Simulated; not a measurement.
# Pr3B: a trial structure relaxed

Aim: relax a trial structure of Pr3B and see where it ends.

Method: DFT PBE, scalar-relativistic, plane waves, PAW; 4f electrons in the core of a trivalent norm-conserving potential.

## Step 1: The structure to begin with

It takes space group Fm-3m (No. 225, cubic). Conventional cell: a = 7.094 Å, b = 7.094 Å, c = 7.094 Å, α = 90.00°, β = 90.00°, γ = 90.00°. Around Pr (site symmetry -43m) lie 4 Pr at 3.07 Å and 4 B at 3.07 Å. Pr (site symmetry m-3m) has 8 Pr at 3.07 Å in its first shell of neighbours. B (site symmetry m-3m) is surrounded by 8 Pr at 3.07 Å.

As a file:

```cif
data_structure
_symmetry_space_group_name_H-M 'P 1'
_symmetry_Int_Tables_number 1
_cell_length_a 5.0159
_cell_length_b 5.0159
_cell_length_c 5.0159
_cell_angle_alpha 60.000
_cell_angle_beta 60.000
_cell_angle_gamma 60.000
_cell_volume 89.23
loop_
_atom_site_label
_atom_site_type_symbol
_atom_site_fract_x
_atom_site_fract_y
_atom_site_fract_z
_atom_site_occupancy
Pr1 Pr 0.75000 0.75000 0.75000 1
Pr2 Pr 0.25000 0.25000 0.25000 1
Pr3 Pr 0.00000 0.00000 0.00000 1
B1 B 0.50000 0.50000 0.50000 1
```

Recipe of the guess: species swapped into a database cell of BiPd3 (Fm-3m, No. 225), with B on the Bi sites and Pr on the Pd sites. The dimensions are guesses.

## Step 2: A first look at the guess

input.yaml

```yaml
crystal:
  lattice:
    - [0.0, 3.54675769, 3.54675769]
    - [3.54675769, 0.0, 3.54675769]
    - [3.54675769, 3.54675769, 0.0]
  atoms:
    - { symbol: Pr, position: [0.75, 0.75, 0.75] }
    - { symbol: Pr, position: [0.25, 0.25, 0.25] }
    - { symbol: Pr, position: [0.0, 0.0, 0.0] }
    - { symbol: B, position: [0.5, 0.5, 0.5] }
basis:
  ecutwfc: 660
kpoints:
  mp_grid: { grid: [4, 4, 4] }
hamiltonian:
  xc: pbe
  pseudopotentials:
    kind: paw
    paw: { Pr: "pseudopotentials/pbe/nc/lanthanide_3plus/Pr.nc.paw" }
scf:
  occupations: { method: gaussian, width: 0.1 }
  lower_state_search: "off"
output:
  forces: true
  stress: true
  eigenvalues: true
```

On the command line:

```sh
$ dft run input.yaml --threads 1 --pin off --max-ram 2560MiB --backend cpu --events-out ev --progress --plain --runs-dir out
```

Standard output, cut to the lines that bear on the results:

```text
[...]
SCF converged after 7 iterations
Free energy (F): -3160.206736 eV
[...]
E sigma→0 (E₀):  -3160.187514 eV
Entropy (-TS):   -0.038444 eV (-9.611 meV/atom)
Fermi energy:    14.145569 eV
[...]
--- Forces (eV/Å), atoms counted from 1 ---
  atom   1  Pr     0.00000000     0.00000000     0.00000000
  atom   2  Pr    -0.00000000    -0.00000000     0.00000000
  atom   3  Pr    -0.00000000     0.00000000     0.00000000
  atom   4  B      0.00000000    -0.00000000     0.00000000
[...]
--- Stress (GPa, compression-positive) ---
        8.300711       0.000000       0.000000
        0.000000       8.300711      -0.000000
        0.000000      -0.000000       8.300711
  P = ⅓ Tr σ = 8.3007 GPa (83.007 kbar)
--- Band table (eV; the first three rows and the last of 8) ---
  k-point 0: bands = ["-22.4721", "-21.5884", "-21.4518", "-4.8717", "-4.8717", "-4.8717", "-4.2468", "-4.2468", "-4.2468", "-2.9277", "-2.9277", "-2.9277", "7.7585", "11.7474", "11.7474", "12.5251", "12.5251", "12.5251", "15.5307", "15.5307", "15.5307", "15.8101"]
[...]
```

Wall time 1.7 s (1 thread of Arm Neoverse V2, shared host); peak memory 0.33 GiB.

Read-out: pressure 8.3 GPa, largest force 0.00 eV/Å, gap on this mesh none (metal). A cheap, loose relaxation comes first.

## Step 3: Rough relaxation on the coarse mesh

input.yaml: that of step 2 with these lines changed.

```diff
@@ -26 +26,6 @@
   eigenvalues: true
+relax:
+  adjacent_minimum: "off"
+  f_tol: 0.04
+  max_steps: 70
+  cell: { stress_tol: 0.4 }
```

On the command line:

```sh
$ dft run input.yaml --threads 1 --pin off --max-ram 2560MiB --backend cpu --events-out ev --progress --plain --runs-dir out
```

Standard output:

```text
Warning: RAYON_NUM_THREADS=1 ignored (pool sized by the plan → 1); use --threads N
Pr: read from a norm-conserving record beside PAW files; such a site has no one-centre terms, and under a hybrid no exact exchange with its core (scaled_semilocal), whatever hamiltonian.pseudopotentials.frozen_core_exchange says
Engine: dft, aarch64-unknown-linux-gnu
Pseudopotentials: kind: paw
Pseudopotential: Pr, nc, valence charge 11, recommended cutoff 653.07327 eV (normal), <dir>
Pseudopotential: B, paw, valence charge 3, recommended cutoff 420 eV (normal), B.paw
Functional definition: PBE
  parameter kappa = 0.804
  parameter beta = 0.06672455060314922
  exchange = pbe_x(kappa = kappa, mu = beta*pi^2/3)
  correlation = pbe_c(beta = beta)
Crystal: 4 atoms, lattice volume = 89.233 Å³
Basis set: ecut = 660 eV, 3479 PW (Γ), exchange–correlation on 90×90×90 points (8 copies of the dense FFT grid, shifted against one another)
Bands: 22, of which v1, the nominal top of the filled ones, is band 18 counted from 1 (17 counted from 0)
Symmetry: 48 space group operations
Space group: Fm-3m (ITA 225), of the structure as read, at distance tolerance 4.5e-5 Å
k-points: 8 of 64
Non-local potential: Pr, projectors of the file, l = 0: 2, l = 1: 2, l = 2: 2, l = 3: 1
Non-local potential: B, projectors of the file, l = 0: 2, l = 1: 2, l = 2: 1
PAW form: soft (Blöchl's): semilocal exchange-correlation on the pseudo side does not see the compensation charge
PAW one-centre angular grid: B, 110 points (default); XC on 64 Gauss nodes
Initial density: superposition of atomic densities (chi_scale 0.1, normalization cell, long waves kept (reshape's long-wave potential 0.00 eV rms))
Initial wavefunctions: pseudopotential atomic-orbital guess
Functional: x = pbe(κ = 0.804, μ = 0.2195149727645171), c = pbe(β = 0.06672455060314922)
SCF iter   1: F=—  HF=-3160.486332 eV  |F-HF|=—  |Δ(HF+E_count)|=         —  Δρ=2.90e-2  dr2=1.46e0  ethr=3.10e-3  ⟨swp⟩=4.9  Hψ=721  notcnv=0
preconditioner: auto → Kerker (q_TF=auto, 2.345 Å⁻¹)  [metal: Δε(μ)=0.031 eV  Ē_g=12.713 eV  σ=0.100 eV  W_gap=0.17  n_scr=14 (ndim 8)  ℏωp=21.5 eV  f_vac=0.000  D(μ)=8.02/eV (n_scr^D=112)]
SCF iter   2: F=—  HF=-3160.243866 eV  |F-HF|=—  |Δ(HF+E_count)|=   2.42e-1  Δρ=1.10e-2  dr2=8.90e-2  ethr=3.10e-3  ⟨swp⟩=2.0  Hψ=256  notcnv=0
SCF iter   3: F=—  HF=-3160.214169 eV  |F-HF|=—  |Δ(HF+E_count)|=   2.97e-2  Δρ=4.74e-3  dr2=1.79e-2  ethr=2.47e-4  ⟨swp⟩=2.4  Hψ=324  notcnv=0
SCF iter   4: F=—  HF=-3160.206680 eV  |F-HF|=—  |Δ(HF+E_count)|=   7.49e-3  Δρ=5.59e-4  dr2=1.65e-4  ethr=4.96e-5  ⟨swp⟩=2.0  Hψ=316  notcnv=0
SCF iter   5: F=—  HF=-3160.206691 eV  |F-HF|=—  |Δ(HF+E_count)|=   1.15e-5  Δρ=1.29e-4  dr2=3.42e-5  ethr=4.57e-7  ⟨swp⟩=2.4  Hψ=298  notcnv=0
SCF iter   6: F=—  HF=-3160.206736 eV  |F-HF|=—  |Δ(HF+E_count)|=   4.47e-5  Δρ=2.83e-5  dr2=1.66e-6  ethr=9.49e-8  ⟨swp⟩=2.0  Hψ=211  notcnv=0
SCF iter   7: F=-3160.206736 eV  HF=-3160.206736 eV  |F-HF|=7.49e-9  |Δ(HF+E_count)|=   1.30e-7  Δρ=4.13e-6  dr2=1.66e-8  ethr=2.78e-10  ⟨swp⟩=4.1  Hψ=848  notcnv=0
SCF 1 converged in 7 iterations: F = -3160.206736 eV  dr2 = 1.66e-8
relax step   1: F+E_penalty+E_count = -3160.20673557 eV  Δ(F+E_penalty+E_count) = +0.000e0 eV  max|allowed force component| = 1.503e-17 eV/Å  Δτ_max = 0.0000 Å  P = +8.301 GPa  Ω = 89.233 Å³  (7 SCF iters, dr2 threshold 1.00e-7 eV, accepted)
Crystal: 4 atoms, lattice volume = 102.930 Å³
Basis set: ecut = 660 eV, 3839 PW (Γ), exchange–correlation on 90×90×90 points (8 copies of the dense FFT grid, shifted against one another)
Initial density: handed on by an earlier stage of this run
Initial wavefunctions: those handed on with the density
iter 1 solved again at ethr=1.22e-4 eV; its pass at ethr=3.10e-3 eV (dr2=4.41e-2 eV) is discarded
SCF iter   1: F=—  HF=-3160.521964 eV  |F-HF|=—  |Δ(HF+E_count)|=         —  Δρ=6.30e-3  dr2=3.79e-2  ethr=1.22e-4  ⟨swp⟩=2.0  Hψ=1232  notcnv=0
preconditioner: auto → Kerker (q_TF=auto, 2.290 Å⁻¹)  [metal: Δε(μ)=0.079 eV  Ē_g=12.706 eV  σ=0.100 eV  W_gap=0.40  n_scr=14 (ndim 8)  ℏωp=20.0 eV  f_vac=0.000  D(μ)=8.01/eV (n_scr^D=88)]
SCF iter   2: F=—  HF=-3160.511146 eV  |F-HF|=—  |Δ(HF+E_count)|=   1.08e-2  Δρ=3.65e-3  dr2=1.38e-2  ethr=1.05e-4  ⟨swp⟩=1.0  Hψ=176  notcnv=0
SCF iter   3: F=—  HF=-3160.505733 eV  |F-HF|=—  |Δ(HF+E_count)|=   5.41e-3  Δρ=5.29e-4  dr2=3.85e-4  ethr=3.83e-5  ⟨swp⟩=2.0  Hψ=321  notcnv=0
SCF iter   4: F=—  HF=-3160.505759 eV  |F-HF|=—  |Δ(HF+E_count)|=   2.69e-5  Δρ=2.45e-4  dr2=4.67e-5  ethr=1.07e-6  ⟨swp⟩=2.0  Hψ=243  notcnv=0
SCF iter   5: F=—  HF=-3160.505767 eV  |F-HF|=—  |Δ(HF+E_count)|=   8.09e-6  Δρ=5.70e-5  dr2=3.17e-6  ethr=1.30e-7  ⟨swp⟩=2.5  Hψ=294  notcnv=0
SCF iter   6: F=-3160.505767 eV  HF=-3160.505767 eV  |F-HF|=3.34e-8  |Δ(HF+E_count)|=   7.91e-7  Δρ=1.40e-5  dr2=1.47e-7  ethr=1.11e-9  ⟨swp⟩=7.2  Hψ=1018  notcnv=0
SCF 2 converged in 6 iterations: F = -3160.505767 eV  dr2 = 1.47e-7
relax step   2: F+E_penalty+E_count = -3160.50576666 eV  Δ(F+E_penalty+E_count) = -2.990e-1 eV  max|allowed force component| = 9.946e-17 eV/Å  Δτ_max = 0.0000 Å  P = -0.189 GPa  Ω = 102.930 Å³  energy of the carried Pulay correction = -3.616e-4 eV  (6 SCF iters, dr2 threshold 4.00e-7 eV, accepted)
Initial wavefunctions: pseudopotential atomic-orbital guess (no wavefunctions were taken with the density)
iter 1 solved again at ethr=6.00e-7 eV; its pass at ethr=3.10e-3 eV (dr2=2.16e-4 eV) is discarded
SCF iter   1: F=—  HF=-3160.506449 eV  |F-HF|=—  |Δ(HF+E_count)|=         —  Δρ=5.48e-5  dr2=4.25e-7  ethr=6.00e-7  ⟨swp⟩=3.1  Hψ=1222  notcnv=0
eigensolver tolerance schedule: the retry pair's looser diagonalisation over-reported the residual by 506.52 of it (diagonalisation noise at 0.11 of the residual, at the tolerance the schedule requests for it); recorded, not acted on — ethr = c·dr2/N_el stays at c = 1.0e-1
preconditioner: auto → Kerker (q_TF=auto, 2.290 Å⁻¹)  [metal: Δε(μ)=0.082 eV  Ē_g=12.657 eV  σ=0.100 eV  W_gap=0.41  n_scr=14 (ndim 8)  ℏωp=20.0 eV  f_vac=0.000  D(μ)=8.03/eV (n_scr^D=88)]
SCF iter   2: F=—  HF=-3160.506499 eV  |F-HF|=—  |Δ(HF+E_count)|=   5.01e-5  Δρ=2.87e-5  dr2=1.19e-7  ethr=1.18e-9  ⟨swp⟩=2.2  Hψ=328  notcnv=0
SCF iter   3: F=—  HF=-3160.506499 eV  |F-HF|=—  |Δ(HF+E_count)|=   3.33e-7  Δρ=2.13e-6  dr2=4.07e-9  ethr=3.31e-10  ⟨swp⟩=2.2  Hψ=333  notcnv=0
SCF iter   4: F=-3160.506499 eV  HF=-3160.506499 eV  |F-HF|=2.78e-10  |Δ(HF+E_count)|=  5.45e-10  Δρ=8.28e-7  dr2=9.16e-10  ethr=7.11e-12  ⟨swp⟩=5.0  Hψ=722  notcnv=0
SCF 3 converged in 4 iterations: F = -3160.506499 eV  dr2 = 9.16e-10
relax step   3: F+E_penalty+E_count = -3160.50649897 eV  Δ(F+E_penalty+E_count) = -7.323e-4 eV  max|allowed force component| = 9.136e-17 eV/Å  Δτ_max = 0.0000 Å  P = -0.167 GPa  Ω = 102.930 Å³  stress off target by 1.67e-1 GPa  SCF on the basis re-selected at this cell (its energy is not comparable with the rows above)  (4 SCF iters)
basis re-selected at this cell: Δ(F+E_penalty+E_count) = -7.323e-4 eV, ΔP = +0.022 GPa vs the last step (what re-selecting the basis moved, of the pressure what is left beyond the Pulay correction that the steps carried, after the strain that the cell walked since its last selection, with what the two solves' SCF thresholds leave and, on support functions, any second-order correction that the steps lacked; it is no measure of the basis error at this ecutwfc). This SCF's stress stands 1.67e-1 GPa from its target on what of the cell is left free (relax.cell.stress_tol is 4.00e-1 GPa) and its largest allowed force component is 9.14e-17 eV/Å (relax.f_tol is 4.00e-2 eV/Å): within both
SCF converged after 4 iterations
Free energy (F): -3160.506499 eV
Harris-Foulkes:  -3160.506499 eV  (|F-HF|=2.78e-10)
Internal energy: -3160.466326 eV  (E = F + TS)
E sigma→0 (E₀):  -3160.486412 eV
Entropy (-TS):   -0.040173 eV (-10.043 meV/atom)
Fermi energy:    11.988863 eV
--- Per-component energies (eV) ---
  E_band       = -134.908461
  E_kinetic    = 749.060045
  E_local      = -1171.379158  (includes V_loc(G=0)·N_el)
  E_nonlocal   = 199.787078
  E_hartree    = 325.749802
  E_xc         = -731.916724
  E_vxc        = -561.568427  (∫ρ·V_xc dr)
  E_paw        = -78.186556  (= ΣΔE_a)
  E_vpaw       = -2.307875  (= ΣTr[D̂ρ^β])
  E_aug_tail   = -0.000000  (compensation charges beyond the density's cutoff)
  E_ewald      = -2453.580812
  E_smearing   = -0.040173  (= −TS)
  E_closure    = 0.000000  (closes the sum)
  Σ components = -3160.506499   (vs F -3160.506499, Δ=0.00e0)
--- Forces (eV/Å), atoms counted from 1 ---
  atom   1  Pr    -0.00000000     0.00000000     0.00000000
  atom   2  Pr     0.00000000    -0.00000000    -0.00000000
  atom   3  Pr    -0.00000000     0.00000000     0.00000000
  atom   4  B      0.00000000    -0.00000000    -0.00000000
  max |Σ_I F_I| component: 2.31e-17 eV/Å
--- Stress (GPa, compression-positive) ---
       -0.167209       0.000000       0.000000
        0.000000      -0.167209       0.000000
        0.000000       0.000000      -0.167209
  P = ⅓ Tr σ = -0.1672 GPa (-1.672 kbar)
--- Band table (eV; the first three rows and the last of 8) ---
  k-point 0: bands = ["-24.5348", "-23.9764", "-23.8943", "-6.8432", "-6.8432", "-6.8432", "-6.3520", "-6.3520", "-6.3520", "-5.4525", "-5.4525", "-5.4525", "5.8641", "10.1407", "10.1407", "10.6242", "10.6242", "10.6242", "12.6818", "13.0795", "13.0795", "13.0795"]
  k-point 1: bands = ["-24.4740", "-23.9979", "-23.9403", "-6.9703", "-6.9703", "-6.9675", "-6.2213", "-6.2213", "-6.0227", "-5.6572", "-5.4473", "-5.4473", "6.2831", "10.0415", "10.0415", "10.0601", "11.5332", "11.5332", "12.3339", "12.8976", "12.8976", "14.1726"]
  k-point 2: bands = ["-24.3943", "-24.0472", "-23.9775", "-7.0602", "-7.0602", "-6.9363", "-6.1348", "-6.1348", "-6.1109", "-5.5921", "-5.4347", "-5.4347", "6.6470", "10.0288", "10.2039", "10.2039", "11.8918", "12.0148", "12.0148", "13.3839", "13.3839", "14.2826"]
  k-point 7: bands = ["-24.3306", "-24.0462", "-24.0462", "-7.3405", "-6.9580", "-6.9580", "-6.4171", "-5.7962", "-5.7758", "-5.5587", "-5.5587", "-5.4654", "6.5576", "10.1121", "10.1121", "10.8698", "12.1002", "12.2176", "12.2944", "12.2944", "13.3022", "13.5354"]
--- Relaxed structure (2 steps of the walk, 2 accepted, 1 SCFs on fresh bases) ---
  F+E_penalty+E_count = -3160.50649897 eV   max|allowed force component| = 9.136e-17 eV/Å   (the final SCF, on the basis selected at the relaxed cell)
  cell:  # Å, volume = 102.9296 Å³
    - [5.095372032895587e-35, 3.7196621273875006, 3.7196621273875006]
    - [3.7196621273875006, -3.0572232197373543e-34, 3.7196621273875006]
    - [3.7196621273875006, 3.7196621273875006, -1.019074406579118e-34]
  atoms:
    - { symbol: Pr, position: [0.75, 0.75, 0.75] }
    - { symbol: Pr, position: [0.25, 0.25, 0.25] }
    - { symbol: Pr, position: [-1.3151057928806058e-34, 7.947198447300005e-35, 1.6035806119640934e-34] }
    - { symbol: B, position: [0.5, 0.5, 0.5] }
```

It took 5.8 s on 1 thread of Arm Neoverse V2, shared host; peak memory 0.34 GiB.

The steps of the relaxation:

```
step  E - E(step 1) (eV/cell)  largest force component (eV/Å)  pressure (GPa)  volume (Å³)
   1                   0.0000                          0.0000            8.30        89.23
   2                  -0.2990                          0.0000           -0.19       102.93
   3                  -0.2998                          0.0000           -0.17       102.93
```

Step 1 is the start. Step 3 repeats the geometry before it on a plane-wave basis chosen anew for that cell, so its energy need not be comparable with the rows above.

Lengths and angles in the start's conventional setting:

|  | before | after | change |
| --- | --- | --- | --- |
| a (Å) | 7.094 | 7.439 | +4.9 % |
| b (Å) | 7.094 | 7.439 | +4.9 % |
| c (Å) | 7.094 | 7.439 | +4.9 % |
| volume (Å³/atom) | 22.31 | 25.73 | +15.3 % |
| shortest distance (Å) | 3.072 | 3.221 | +4.9 % |
| space group (0.01 Å) | Fm-3m | Fm-3m | same |

Forces and stress were held to the start's 48 operations: a distortion of lower symmetry was not tested.

## Step 4: Final relaxation

The end of the coarse run is made exact in the group found at a tolerance of 0.06 Å and reduced to its primitive cell.

input.yaml

```yaml
crystal:
  lattice:
    - [0.0, 3.7196621274, 3.7196621274]
    - [3.7196621274, 0.0, 3.7196621274]
    - [3.7196621274, 3.7196621274, 0.0]
  atoms:
    - { symbol: Pr, position: [0.75, 0.75, 0.75] }
    - { symbol: Pr, position: [0.25, 0.25, 0.25] }
    - { symbol: Pr, position: [0.0, 0.0, 0.0] }
    - { symbol: B, position: [0.5, 0.5, 0.5] }
basis:
  ecutwfc: 660
kpoints:
  mp_grid: { grid: [12, 12, 12] }
hamiltonian:
  xc: pbe
  pseudopotentials:
    kind: paw
    paw: { Pr: "pseudopotentials/pbe/nc/lanthanide_3plus/Pr.nc.paw" }
scf:
  occupations: { method: gaussian, width: 0.1 }
output:
  forces: true
  stress: true
  eigenvalues: true
relax:
  adjacent_minimum: "off"
  f_tol: 0.01
  max_steps: 80
  cell: { stress_tol: 0.05 }
```

On the command line:

```sh
$ dft run input.yaml --threads 1 --pin off --max-ram 2560MiB --backend cpu --events-out ev --progress --plain --runs-dir out
```

Standard output, cut to the lines that bear on the results:

```text
Warning: RAYON_NUM_THREADS=1 ignored (pool sized by the plan → 1); use --threads N
Pr: read from a norm-conserving record beside PAW files; such a site has no one-centre terms, and under a hybrid no exact exchange with its core (scaled_semilocal), whatever hamiltonian.pseudopotentials.frozen_core_exchange says
[...]
Pseudopotentials: kind: paw
Pseudopotential: Pr, nc, valence charge 11, recommended cutoff 653.07327 eV (normal), <dir>
Pseudopotential: B, paw, valence charge 3, recommended cutoff 420 eV (normal), B.paw
Functional definition: PBE
[...]
Crystal: 4 atoms, lattice volume = 102.930 Å³
Basis set: ecut = 660 eV, 3839 PW (Γ), exchange–correlation on 90×90×90 points (8 copies of the dense FFT grid, shifted against one another)
Bands: 22, of which v1, the nominal top of the filled ones, is band 18 counted from 1 (17 counted from 0)
Symmetry: 48 space group operations
[...]
  atom   3  Pr     0.00000000    -0.00000000     0.00000000
  atom   4  B      0.00000000    -0.00000000     0.00000000
[...]
--- Stress (GPa, compression-positive) ---
        0.042281       0.000000      -0.000000
        0.000000       0.042281       0.000000
        0.000000      -0.000000       0.042281
  P = ⅓ Tr σ = 0.0423 GPa (0.423 kbar)
--- Band table (eV; the first three rows and the last of 72) ---
[... band rows left out ...]
[...]
--- Relaxed structure (1 steps of the walk, 1 accepted, 1 SCFs on fresh bases) ---
  F+E_penalty+E_count = -3160.57972226 eV   max|allowed force component| = 1.041e-17 eV/Å   (the final SCF, on the basis selected at the relaxed cell)
  cell:  # Å, volume = 102.9296 Å³
    - [0.0, 3.7196621274, 3.7196621274]
    - [3.7196621274, 0.0, 3.7196621274]
    - [3.7196621274, 3.7196621274, 0.0]
  atoms:
    - { symbol: Pr, position: [0.7500000000000001, 0.7500000000000001, 0.7500000000000001] }
    - { symbol: Pr, position: [0.25, 0.25, 0.25] }
    - { symbol: Pr, position: [0.0, 0.0, 0.0] }
    - { symbol: B, position: [0.5, 0.5, 0.5] }
```

It took 31 s on 1 thread of Arm Neoverse V2, shared host; peak memory 0.52 GiB.

Relaxation path:

| step | energy from step 1 (eV/cell) | largest force component (eV/Å) | pressure (GPa) | volume (Å³) |
| --- | --- | --- | --- | --- |
| 1 | 0.0000 | 0.0000 | 0.04 | 102.93 |
| 2 | 0.0000 | 0.0000 | 0.04 | 102.93 |

Step 1 is the start. Step 2 repeats the geometry before it on a plane-wave basis chosen anew for that cell, so its energy need not be comparable with the rows above.

Lengths and angles in the start's conventional setting:

|  | before | after | change |
| --- | --- | --- | --- |
| a (Å) | 7.439 | 7.439 | 0.0 % |
| b (Å) | 7.439 | 7.439 | 0.0 % |
| c (Å) | 7.439 | 7.439 | 0.0 % |
| volume (Å³/atom) | 25.73 | 25.73 | 0.0 % |
| shortest distance (Å) | 3.221 | 3.221 | 0.0 % |
| space group (0.01 Å) | Fm-3m | Fm-3m | same |

The run keeps the 48 symmetry operations of the start, so it could not have lowered the symmetry.

(Part 1 of 2 ends here.)
